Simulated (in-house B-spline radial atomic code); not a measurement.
**Am⁸⁸⁺: partial-wave convergence of RPA**

Question: how well does an (l+1/2)^-4 tail repair a low cut on the partial waves for Am⁸⁸⁺ (PBE0 start)?

The numbers are computed with an in-house B-spline radial atomic code, version 1 (RPA, second order, AC-SOSEX and G0W0 (contour deformation) on a scalar-relativistic mean field, all electrons; no spin-orbit coupling, Breit or QED terms, no two-electron picture change), except any that are marked as measured or tabulated.

### Step 1. The atom as given

| Property | Result |
| --- | --- |
| element | americium (Z = 95) |
| charge | +88 |
| electrons | 7 |
| configuration | [He] 2s2 2p3 |
| Hamiltonian | scalar-relativistic (spin-free one-electron X2C), finite nucleus |
| values of lmax | 3, 4, 5, 6, 7, 8, 9, 10, 11 |

The outer shells:

Am88+
```
[He] core
2s [↑↓]
2p [↑ ][↑ ][↑ ]
```

### Step 2. Run with lmax = 3

Input settings:

```ini
Z = 95
electrons = 7.0
configuration = [He] 2s2 2p3
hamiltonian = x2c
method = pbe0
lmax = 3
rms_radius = 5.9048
spin_polarised = True
box_radius = 1.38
intervals = 58
```

The run is started by

```bash
$ python run_gw.py task.json out
```

The settings of every run stand in task.json; they run in order.

The program writes no log. Results of the run, from its result record (rounded, main fields):

```text
status: converged
energies [hartree]:
  mean_field: -16342.30431
  exx_total: -16339.69442
  exchange: -155.9316907
  rpa: -0.61213681
  rpa_summed: -0.57784961
  direct_second_order: -0.619202
  second_order_exchange: 0.28787762
  sosex: 0.28474768
rpa_by_multipole [hartree]: [-0.183925, -0.308297, -0.0657956, -0.0189326, -0.000899963]
polarisability [bohr^3: independent particles, RPA]: [1.7843e-05, 1.70197e-05]
gap [hartree]: 148.4167
levels [hartree]:
  - {"name": "2p up", "occ": 1, "e": -1093.874, "sx": -27.11941, "vxc": -20.52978, "sc": 0.07588942, "z": 0.9996483, "qp": -1100.396, "tail": -0.008149108}
  - {"name": "2s down", "occ": 1, "e": -1232.643, "sx": -21.92424, "vxc": -17.19588, "sc": -0.153555, "z": 0.9994653, "qp": -1237.537, "tail": -0.01138435}
  - {"name": "1s down", "occ": 1, "e": -5003.542, "sx": -85.99348, "vxc": -62.80682, "sc": 0.8352349, "z": 0.9989348, "qp": -5025.899, "tail": -0.005776017}
  - {"name": "2p down", "occ": 0, "e": -1084.227, "sx": -4.867698, "vxc": -10.84416, "sc": -0.1808548, "z": 0.9996615, "qp": -1078.446, "tail": -0.0147739}
```

Wall time 0.5 s (1 thread, shared host).

In the record, exx_total is the Hartree-Fock functional on the start's orbitals, rpa_summed the RPA energy up to lmax and rpa the same with the tail beyond it, gap the smallest same-spin excitation energy of the start. For a level, e is the start's value, sx and sc the exchange and correlation self-energies, vxc the start's own term, z the quasi-particle weight, and qp = e + sx − vxc + sc + tail. Deeper levels of weight under 0.85 meet poles of the self-energy and are not shown.

G0W0 moves 2p↑ down by 177 eV, to -29943.30 eV.

The largest part of the RPA energy comes from multipole 1 (53 % of the sum).

### Step 3. Run with lmax = 4

The settings differ from step 2 so:

```diff
@@ -5,3 +5,3 @@
 method = pbe0
-lmax = 3
+lmax = 4
 rms_radius = 5.9048
```

From the record:

```text
status: converged
energies [hartree]:
  mean_field: -16342.30431
  exx_total: -16339.69442
  exchange: -155.9316907
  rpa: -0.61465282
  rpa_summed: -0.59560876
  direct_second_order: -0.62166988
  second_order_exchange: 0.29315427
  sosex: 0.29002286
rpa_by_multipole [hartree]: [-0.183925, -0.308297, -0.0657956, -0.0300322, -0.00717107, -0.000388437]
polarisability [bohr^3: independent particles, RPA]: [1.7843e-05, 1.70197e-05]
gap [hartree]: 148.4167
levels [hartree]:
  - {"name": "2p up", "occ": 1, "e": -1093.874, "sx": -27.11941, "vxc": -20.52978, "sc": 0.06926595, "z": 0.9996473, "qp": -1100.401, "tail": -0.007102682}
  - {"name": "2s down", "occ": 1, "e": -1232.643, "sx": -21.92424, "vxc": -17.19588, "sc": -0.1584447, "z": 0.9994646, "qp": -1237.535, "tail": -0.005243531}
  - {"name": "1s down", "occ": 1, "e": -5003.542, "sx": -85.99348, "vxc": -62.80682, "sc": 0.8322179, "z": 0.9989347, "qp": -5025.9, "tail": -0.003235202}
  - {"name": "2p down", "occ": 0, "e": -1084.227, "sx": -4.867698, "vxc": -10.84416, "sc": -0.1874873, "z": 0.9996605, "qp": -1078.445, "tail": -0.007112336}
```

It took 0.5 s on 1 thread, shared host.

Highest level 2p↑: -29765.83 eV in the start, -29943.45 eV after G0W0, weight 1.00.

### Step 4. Run with lmax = 5

The settings differ from step 3 so:

```diff
@@ -5,3 +5,3 @@
 method = pbe0
-lmax = 4
+lmax = 5
 rms_radius = 5.9048
```

From the record:

```text
status: converged
energies [hartree]:
  mean_field: -16342.30431
  exx_total: -16339.69442
  exchange: -155.9316907
  rpa: -0.61363152
  rpa_summed: -0.6031403
  direct_second_order: -0.62062983
  second_order_exchange: 0.29255392
  sosex: 0.28943037
rpa_by_multipole [hartree]: [-0.183925, -0.308297, -0.0657956, -0.0300322, -0.0114903, -0.00340115, -0.00019963]
polarisability [bohr^3: independent particles, RPA]: [1.7843e-05, 1.70197e-05]
gap [hartree]: 148.4167
levels [hartree]:
  - {"name": "2p up", "occ": 1, "e": -1093.874, "sx": -27.11941, "vxc": -20.52978, "sc": 0.06660109, "z": 0.999647, "qp": -1100.401, "tail": -0.003712087}
  - {"name": "2s down", "occ": 1, "e": -1232.643, "sx": -21.92424, "vxc": -17.19588, "sc": -0.1605616, "z": 0.9994644, "qp": -1237.535, "tail": -0.00294874}
  - {"name": "1s down", "occ": 1, "e": -5003.542, "sx": -85.99348, "vxc": -62.80682, "sc": 0.8307407, "z": 0.9989347, "qp": -5025.9, "tail": -0.002057693}
  - {"name": "2p down", "occ": 0, "e": -1084.227, "sx": -4.867698, "vxc": -10.84416, "sc": -0.1901531, "z": 0.9996603, "qp": -1078.444, "tail": -0.003713487}
```

Run time: 0.6 s. Hardware: 1 thread, shared host.

Highest level 2p↑: -29765.83 eV in the start, -29943.43 eV after G0W0, weight 1.00.

### Step 5. Run with lmax = 6

The settings differ from step 4 so:

```diff
@@ -5,3 +5,3 @@
 method = pbe0
-lmax = 5
+lmax = 6
 rms_radius = 5.9048
```

From the record:

```text
status: converged
energies [hartree]:
  mean_field: -16342.30431
  exx_total: -16339.69442
  exchange: -155.9316907
  rpa: -0.6134969
  rpa_summed: -0.60695158
  direct_second_order: -0.62049214
  second_order_exchange: 0.292482
  sosex: 0.2893597
rpa_by_multipole [hartree]: [-0.183925, -0.308297, -0.0657956, -0.0300322, -0.0114903, -0.00545651, -0.00184096, -0.000114595]
polarisability [bohr^3: independent particles, RPA]: [1.7843e-05, 1.70197e-05]
gap [hartree]: 148.4167
levels [hartree]:
  - {"name": "2p up", "occ": 1, "e": -1093.874, "sx": -27.11941, "vxc": -20.52978, "sc": 0.06529863, "z": 0.9996469, "qp": -1100.401, "tail": -0.002236769}
  - {"name": "2s down", "occ": 1, "e": -1232.643, "sx": -21.92424, "vxc": -17.19588, "sc": -0.1616416, "z": 0.9994643, "qp": -1237.535, "tail": -0.001854761}
  - {"name": "1s down", "occ": 1, "e": -5003.542, "sx": -85.99348, "vxc": -62.80682, "sc": 0.8299223, "z": 0.9989347, "qp": -5025.9, "tail": -0.001405437}
  - {"name": "2p down", "occ": 0, "e": -1084.227, "sx": -4.867698, "vxc": -10.84416, "sc": -0.1914554, "z": 0.9996602, "qp": -1078.444, "tail": -0.002236375}
```

It took 0.6 s on 1 thread, shared host.

Highest level 2p↑: -29765.83 eV in the start, -29943.43 eV after G0W0, weight 1.00.

### Step 6. Run with lmax = 7

The settings differ from step 5 so:

```diff
@@ -5,3 +5,3 @@
 method = pbe0
-lmax = 6
+lmax = 7
 rms_radius = 5.9048
```

From the record:

```text
status: converged
energies [hartree]:
  mean_field: -16342.30431
  exx_total: -16339.69442
  exchange: -155.9316907
  rpa: -0.61338694
  rpa_summed: -0.60906567
  direct_second_order: -0.62038143
  second_order_exchange: 0.29243367
  sosex: 0.28931168
rpa_by_multipole [hartree]: [-0.183925, -0.308297, -0.0657956, -0.0300322, -0.0114903, -0.00545651, -0.00295464, -0.00104396, -7.1044e-05]
polarisability [bohr^3: independent particles, RPA]: [1.7843e-05, 1.70197e-05]
gap [hartree]: 148.4167
levels [hartree]:
  - {"name": "2p up", "occ": 1, "e": -1093.874, "sx": -27.11941, "vxc": -20.52978, "sc": 0.06457766, "z": 0.9996469, "qp": -1100.401, "tail": -0.0014737}
  - {"name": "2s down", "occ": 1, "e": -1232.643, "sx": -21.92424, "vxc": -17.19588, "sc": -0.1622491, "z": 0.9994643, "qp": -1237.535, "tail": -0.001241798}
  - {"name": "1s down", "occ": 1, "e": -5003.542, "sx": -85.99348, "vxc": -62.80682, "sc": 0.8294731, "z": 0.9989347, "qp": -5025.9, "tail": -0.0009181085}
  - {"name": "2p down", "occ": 0, "e": -1084.227, "sx": -4.867698, "vxc": -10.84416, "sc": -0.1921759, "z": 0.9996601, "qp": -1078.444, "tail": -0.001472917}
```

Run time: 0.7 s. Hardware: 1 thread, shared host.

G0W0 moves 2p↑ down by 178 eV, to -29943.42 eV.

### Step 7. Run with lmax = 8

The settings differ from step 6 so:

```diff
@@ -5,3 +5,3 @@
 method = pbe0
-lmax = 7
+lmax = 8
 rms_radius = 5.9048
```

From the record:

```text
status: converged
energies [hartree]:
  mean_field: -16342.30431
  exx_total: -16339.69442
  exchange: -155.9316907
  rpa: -0.61332972
  rpa_summed: -0.61033012
  direct_second_order: -0.62032397
  second_order_exchange: 0.29241172
  sosex: 0.28928983
rpa_by_multipole [hartree]: [-0.183925, -0.308297, -0.0657956, -0.0300322, -0.0114903, -0.00545651, -0.00295464, -0.00170416, -0.000628696, -4.65974e-05]
polarisability [bohr^3: independent particles, RPA]: [1.7843e-05, 1.70197e-05]
gap [hartree]: 148.4167
levels [hartree]:
  - {"name": "2p up", "occ": 1, "e": -1093.874, "sx": -27.11941, "vxc": -20.52978, "sc": 0.06414276, "z": 0.9996469, "qp": -1100.401, "tail": -0.001031698}
  - {"name": "2s down", "occ": 1, "e": -1232.643, "sx": -21.92424, "vxc": -17.19588, "sc": -0.1626183, "z": 0.9994643, "qp": -1237.535, "tail": -0.000875837}
  - {"name": "1s down", "occ": 1, "e": -5003.542, "sx": -85.99348, "vxc": -62.80682, "sc": 0.829215, "z": 0.9989347, "qp": -5025.9, "tail": -0.0006123684}
  - {"name": "2p down", "occ": 0, "e": -1084.227, "sx": -4.867698, "vxc": -10.84416, "sc": -0.1926105, "z": 0.9996601, "qp": -1078.444, "tail": -0.001030896}
```

Wall time 0.7 s (1 thread, shared host).

The 2p↑ level moves from -29765.83 to -29943.42 eV (weight 1.00).

### Step 8. Run with lmax = 9

The settings differ from step 7 so:

```diff
@@ -5,3 +5,3 @@
 method = pbe0
-lmax = 8
+lmax = 9
 rms_radius = 5.9048
```

From the record:

```text
status: converged
energies [hartree]:
  mean_field: -16342.30431
  exx_total: -16339.69442
  exchange: -155.9316907
  rpa: -0.61325548
  rpa_summed: -0.61112043
  direct_second_order: -0.62024964
  second_order_exchange: 0.29237858
  sosex: 0.28925673
rpa_by_multipole [hartree]: [-0.183925, -0.308297, -0.0657956, -0.0300322, -0.0114903, -0.00545651, -0.00295464, -0.00170416, -0.00104653, -0.000387138, -3.19403e-05]
polarisability [bohr^3: independent particles, RPA]: [1.7843e-05, 1.70197e-05]
gap [hartree]: 148.4167
levels [hartree]:
  - {"name": "2p up", "occ": 1, "e": -1093.874, "sx": -27.11941, "vxc": -20.52978, "sc": 0.06386361, "z": 0.9996468, "qp": -1100.401, "tail": -0.0007541234}
  - {"name": "2s down", "occ": 1, "e": -1232.643, "sx": -21.92424, "vxc": -17.19588, "sc": -0.1628553, "z": 0.9994643, "qp": -1237.535, "tail": -0.0006401838}
  - {"name": "1s down", "occ": 1, "e": -5003.542, "sx": -85.99348, "vxc": -62.80682, "sc": 0.8290708, "z": 0.9989347, "qp": -5025.9, "tail": -0.0003893645}
  - {"name": "2p down", "occ": 0, "e": -1084.227, "sx": -4.867698, "vxc": -10.84416, "sc": -0.1928894, "z": 0.9996601, "qp": -1078.444, "tail": -0.000753404}
```

It took 0.8 s on 1 thread, shared host.

The 2p↑ level moves from -29765.83 to -29943.42 eV (weight 1.00).

### Step 9. Run with lmax = 10

The settings differ from step 8 so:

```diff
@@ -5,3 +5,3 @@
 method = pbe0
-lmax = 9
+lmax = 10
 rms_radius = 5.9048
```

From the record:

```text
status: converged
energies [hartree]:
  mean_field: -16342.30431
  exx_total: -16339.69442
  exchange: -155.9316907
  rpa: -0.61328207
  rpa_summed: -0.61165661
  direct_second_order: -0.6202762
  second_order_exchange: 0.29239718
  sosex: 0.28927534
rpa_by_multipole [hartree]: [-0.183925, -0.308297, -0.0657956, -0.0300322, -0.0114903, -0.00545651, -0.00295464, -0.00170416, -0.00104653, -0.000664595, -0.000268054, -2.26112e-05]
polarisability [bohr^3: independent particles, RPA]: [1.7843e-05, 1.70197e-05]
gap [hartree]: 148.4167
levels [hartree]:
  - {"name": "2p up", "occ": 1, "e": -1093.874, "sx": -27.11941, "vxc": -20.52978, "sc": 0.06367571, "z": 0.9996468, "qp": -1100.401, "tail": -0.0005696105}
  - {"name": "2s down", "occ": 1, "e": -1232.643, "sx": -21.92424, "vxc": -17.19588, "sc": -0.1630165, "z": 0.9994643, "qp": -1237.535, "tail": -0.0004885894}
  - {"name": "1s down", "occ": 1, "e": -5003.542, "sx": -85.99348, "vxc": -62.80682, "sc": 0.8289702, "z": 0.9989347, "qp": -5025.9, "tail": -0.0003049413}
  - {"name": "2p down", "occ": 0, "e": -1084.227, "sx": -4.867698, "vxc": -10.84416, "sc": -0.1930771, "z": 0.9996601, "qp": -1078.444, "tail": -0.0005689921}
```

It took 0.8 s on 1 thread, shared host.

G0W0 moves 2p↑ down by 178 eV, to -29943.42 eV.

### Step 10. Run with lmax = 11

The settings differ from step 9 so:

```diff
@@ -5,3 +5,3 @@
 method = pbe0
-lmax = 10
+lmax = 11
 rms_radius = 5.9048
```

From the record:

```text
status: converged
energies [hartree]:
  mean_field: -16342.30431
  exx_total: -16339.69442
  exchange: -155.9316907
  rpa: -0.61322275
  rpa_summed: -0.61201564
  direct_second_order: -0.62021686
  second_order_exchange: 0.29236603
  sosex: 0.2892442
rpa_by_multipole [hartree]: [-0.183925, -0.308297, -0.0657956, -0.0300322, -0.0114903, -0.00545651, -0.00295464, -0.00170416, -0.00104653, -0.000664595, -0.000460293, -0.00017302, -1.63841e-05]
polarisability [bohr^3: independent particles, RPA]: [1.7843e-05, 1.70197e-05]
gap [hartree]: 148.4167
levels [hartree]:
  - {"name": "2p up", "occ": 1, "e": -1093.874, "sx": -27.11941, "vxc": -20.52978, "sc": 0.06354456, "z": 0.9996468, "qp": -1100.401, "tail": -0.0004409444}
  - {"name": "2s down", "occ": 1, "e": -1232.643, "sx": -21.92424, "vxc": -17.19588, "sc": -0.1631287, "z": 0.9994643, "qp": -1237.535, "tail": -0.0003773572}
  - {"name": "1s down", "occ": 1, "e": -5003.542, "sx": -85.99348, "vxc": -62.80682, "sc": 0.8289154, "z": 0.9989347, "qp": -5025.9, "tail": -0.0001843769}
  - {"name": "2p down", "occ": 0, "e": -1084.227, "sx": -4.867698, "vxc": -10.84416, "sc": -0.1932081, "z": 0.9996601, "qp": -1078.444, "tail": -0.0004404234}
```

Wall time 0.9 s (1 thread, shared host).

The 2p↑ level moves from -29765.83 to -29943.42 eV (weight 1.00).

### Step 11. All runs in one table

```tsv
lmax	level	mean field (eV)	G0W0 (eV)	weight	RPA (hartree)	RPA to lmax (hartree)	α, direct RPA (bohr³)	time	miss (eV)
3	2p↑	-29765.83	-29943.30	1.000	-0.61214	-0.57785	1.702e-05	0.5 s	+1443
4	2p↑	-29765.83	-29943.45	1.000	-0.61465	-0.59561	1.702e-05	0.5 s	+1443
5	2p↑	-29765.83	-29943.43	1.000	-0.61363	-0.60314	1.702e-05	0.6 s	+1443
6	2p↑	-29765.83	-29943.43	1.000	-0.61350	-0.60695	1.702e-05	0.6 s	+1443
7	2p↑	-29765.83	-29943.42	1.000	-0.61339	-0.60907	1.702e-05	0.7 s	+1443
8	2p↑	-29765.83	-29943.42	1.000	-0.61333	-0.61033	1.702e-05	0.7 s	+1443
9	2p↑	-29765.83	-29943.42	1.000	-0.61326	-0.61112	1.702e-05	0.8 s	+1443
10	2p↑	-29765.83	-29943.42	1.000	-0.61328	-0.61166	1.702e-05	0.8 s	+1443
11	2p↑	-29765.83	-29943.42	1.000	-0.61322	-0.61202	1.702e-05	0.9 s	+1443
```

The miss is the G0W0 removal energy (the level with its sign changed) less the tabulated theoretical ionisation energy, 28500 ± 300 eV. Times are single runs on a shared host.

### Step 12. What came out

| quantity | value |
| --- | --- |
| highest level, mean field (range over the runs) | -29765.83 eV |
| highest level, G0W0 (range over the runs) | -29943.45 to -29943.30 eV |
| RPA correlation energy | -0.6147 to -0.6121 hartree |
| RPA+SOSEX | -0.3274 to -0.3240 hartree |
| tabulated theoretical ionisation energy (2p shell) | 28500 ± 300 eV (NIST Atomic Spectra Database, ionization energies) |
| G0W0 removal energy less that value | +1443 eV |

What this shows: At lmax = 3 the plain sum holds 94.2 % of the last extrapolated value, at lmax = 11 it holds 99.8 %. With the tail added, the runs differ from the last by up to 0.2 %, and from lmax = 3 on all values lie within 0.5 % of the last; the plain sum reaches 99 % at lmax = 7. The extrapolated value still moves by 0.059 millihartree in the last step. The G0W0 level varies by 0.15 eV over the range. At the highest cut G0W0 misses the tabulated theoretical ionisation energy, 28500 ± 300 eV, by +1443 eV (+5.1 %). Spin-orbit coupling is left out: in so heavy and highly charged an ion the half-filled shell is really jj-coupled, so the high-spin state computed here is a model and the comparison is rough. Spin-orbit coupling, which splits the 2p shell strongly in so heavy an element, is left out.
